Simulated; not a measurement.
**BFH3NSe: reading failed and doubtful runs**

Aim: try 3 inputs for BFH3NSe as typed, read how each ends, and find what has to change.

Method: the settings change from run to run; program: unnamed code, Gaussian basis.

**1. The molecule**

The geometry comes from an earlier relaxation with PBE0-D4 in a triple-zeta def2 set; it is a stationary point, not always the lowest conformer.

7 atoms, charge 0, spin multiplicity 1.

Atoms are counted from 1 here; the program's logs count them from 0.

Bond lengths: N1–B2 1.392 Å, N1–H5 1.003 Å, N1–H6 1.006 Å, B2–F3 1.335 Å, B2–Se4 1.968 Å, Se4–H7 1.465 Å. Angles: B2–N1–H5 124.0°, B2–N1–H6 121.4°, H5–N1–H6 114.6°, N1–B2–F3 119.3°, N1–B2–Se4 121.3°, F3–B2–Se4 119.3°, B2–Se4–H7 93.2°.

Geometry (Å):

```mol
BFH3NSe
  3D, bonds by distance, orders not assigned

  7  6  0  0  0  0  0  0  0  0999 V2000
   -0.5555    0.6807    0.8398 N   0  0
    0.2054   -0.1928    0.0673 B   0  0
    1.1024   -0.9818    0.6639 F   0  0
   -0.0147   -0.2879   -1.8856 Se  0  0
   -1.2467    1.3036    0.4646 H   0  0
   -0.4448    0.7299    1.8384 H   0  0
    1.0152   -1.3197   -2.0343 H   0  0
  1  2  8  0
  2  3  8  0
  2  4  8  0
  1  5  8  0
  1  6  8  0
  4  7  8  0
M  END
```

**2. Try 1**

in.yaml

```yaml
crystal:
  periodic: [false, false, false]
  atoms:
    - {symbol: N, position_ang: [-0.555520, 0.680660, 0.839843]}
    - {symbol: B, position_ang: [0.205446, -0.192809, 0.067289]}
    - {symbol: F, position_ang: [1.102402, -0.981814, 0.663935]}
    - {symbol: Se, position_ang: [-0.014719, -0.287876, -1.885554]}
    - {symbol: H, position_ang: [-1.246714, 1.303646, 0.464595]}
    - {symbol: D, position_ang: [-0.444839, 0.729865, 1.838357]}
    - {symbol: H, position_ang: [1.015245, -1.319670, -2.034265]}
basis:
  gaussian: {orbitals: STO-3G}
hamiltonian: {xc: {name: PBE0-DH}}
output: {forces: true}
```

The run is started by

```sh
$ dft run in.yaml --threads 2 --pin off --events-out ev --progress --plain --max-ram 4352MiB
```

The log of the run:

```text
Error: YAML parse error: error: line 9 column 16: `D` is not an element symbol (H … Og, case-exact)
  --> <input>:9:16
   |
 7 |     - {symbol: Se, position_ang: [-0.014719, -0.287876, -1.885554]}
 8 |     - {symbol: H, position_ang: [-1.246714, 1.303646, 0.464595]}
 9 |     - {symbol: D, position_ang: [-0.444839, 0.729865, 1.838357]}
   |                ^ `D` is not an element symbol (H … Og, case-exact)
10 |     - {symbol: H, position_ang: [1.015245, -1.319670, -2.034265]}
11 | basis:
   |
```

Wall time 0.05 s (2 threads of AMD EPYC 7R32, shared host).

**Diagnosis.** Refused before any calculation. An element symbol is wrong. Fix: correct the symbol.

**3. Try 2**

in.yaml

```yaml
crystal:
  periodic: [false, false, false]
  atoms:
    - {symbol: N, position_ang: [-0.333312, 0.408396, 0.503906]}
    - {symbol: B, position_ang: [0.143812, -0.115686, 0.040373]}
    - {symbol: F, position_ang: [0.771682, -0.687270, 0.464754]}
    - {symbol: Se, position_ang: [-0.010303, -0.201513, -1.319888]}
    - {symbol: H, position_ang: [-0.748029, 0.782188, 0.325216]}
    - {symbol: H, position_ang: [-0.266904, 0.510905, 1.286850]}
    - {symbol: H, position_ang: [0.609147, -0.923769, -1.423985]}
basis:
  gaussian: {orbitals: x2c-TZVPPall}
hamiltonian: {xc: {name: revPBE0}}
accuracy: high
```

Same command.

The log of the run:

```text
Functional definition: revPBE0
  name "revPBE0"
  cite "Zhang & Yang, Phys. Rev. Lett. 80, 890 (1998) doi:10.1103/PhysRevLett.80.890"
  cite "Adamo & Barone, J. Chem. Phys. 110, 6158 (1999) doi:10.1063/1.478522"
  cite "Perdew, Burke & Ernzerhof, Phys. Rev. Lett. 77, 3865 (1996) doi:10.1103/PhysRevLett.77.3865"
  parameter a = 0.25
  parameter kappa = 1.245
  parameter beta = 0.06672455060314922
  exchange = (1 - a)*pbe_x(kappa = kappa, mu = beta*pi^2/3) + a*exact_x
  correlation = pbe_c(beta = beta)
2913 factors; integrals over basis functions are off by at most 4.6e-9 eV
mean field evaluation 1: about -70967.9516 eV, gradient 1.3e2 eV
mean field evaluation 2: about -70918.6532 eV, gradient 2.0e2 eV
mean field evaluation 4: about -70992.9722 eV, gradient 9.7e0 eV
mean field evaluation 8: about -70993.4224 eV, gradient 1.1e0 eV
mean field evaluation 16: about -70993.4246 eV, gradient 2.7e-4 eV
mean field -70993.42462118 eV, -2608.9602337567 hartree, gradient 6.8e-8 eV, S^2 0.000000; 0 other end points of the search recorded, 0 dependent functions left out
reference -70993.42462425 eV, -2608.9602338697 hartree; 29, 29 occupied and 154, 154 virtual orbitals, 2913 factors
Total energy: -70993.42462425 eV, -2608.9602338697 hartree
Relativity: scalar
```

Wall time 12 s (2 threads of AMD EPYC 7R32, shared host); peak memory 0.9 GiB.

Diagnosis: The run converged, but a converged run isn't a right one. The geometry is squeezed well below its size. The shortest distance is 0.59 Å (N1–H5), against 1.00 Å in the relaxed molecule. Its energy is no property of the relaxed molecule. Cure: use the relaxed coordinates.

**4. Try 3**

in.yaml

```yaml
crystal:
  periodic: [false, false, false]
  atoms:
    - {symbol: N, position_ang: [-0.555520, 0.680660, 0.839843]}
    - {symbol: B, position_ang: [0.205446, -0.192809, 0.067289]}
    - {symbol: F, position_ang: [1.102402, -0.981814, 0.663935]}
    - {symbol: Se, position_ang: [-0.014719, -0.287876, -1.885554]}
    - {symbol: H, position_ang: [-1.246714, 1.303646, 0.464595]}
    - {symbol: H, position_ang: [-0.444839, 0.729865, 1.838357]}
    - {symbol: H, position_ang: [1.015245, -1.319670, -2.034265]}
basis:
  gaussian: {orbitals: pcseg-2}
magnetization: {spin_polarized: true, initial_magnetization: 2}
hamiltonian: {xc: {name: PBE0}, dispersion: rvv10}
```

Launched as before.

The log of the run:

```text
Error: inconsistent input (hamiltonian.dispersion, hamiltonian.xc): `dispersion: rvv10` has no transferable b for PBE exchange — Sabatini et al. (2013) fitted b=6.3 to rPW86, and the PBE refits of Peng & Perdew (2017) are task-dependent (b=6.6 S22 / b=10.0 layered). Use `xc: {exchange: rpw86, correlation: pbe}` for the original rVV10 or `xc: r2scan` for the r²SCAN+rVV10 pairing
```

It took 0.05 s on 2 threads of AMD EPYC 7R32, shared host.

**Diagnosis.** The program refused the input. The dispersion term doesn't go with the functional. It also asks for charge 0 and multiplicity 3, another species or state than the molecule above. To mend it, leave the dispersion key out, or pick one that has parameters for this functional, and set charge and spin to those of the species named.

**5. Summary**

```csv
try,level,ended,cause,time
1,PBE0-DH/STO-3G,refused,an element symbol is wrong,0.05 s
2,revPBE0/x2c-TZVPPall,converged,the geometry is squeezed well below its size,12 s
3,PBE0/pcseg-2,refused,the dispersion term doesn't go with the functional,0.05 s
```

2 refused, 1 converged. A refusal costs next to no computing time. The dangerous case is the input that converges on a wrong geometry, charge, spin, basis or grid: often only a look at the input shows it.
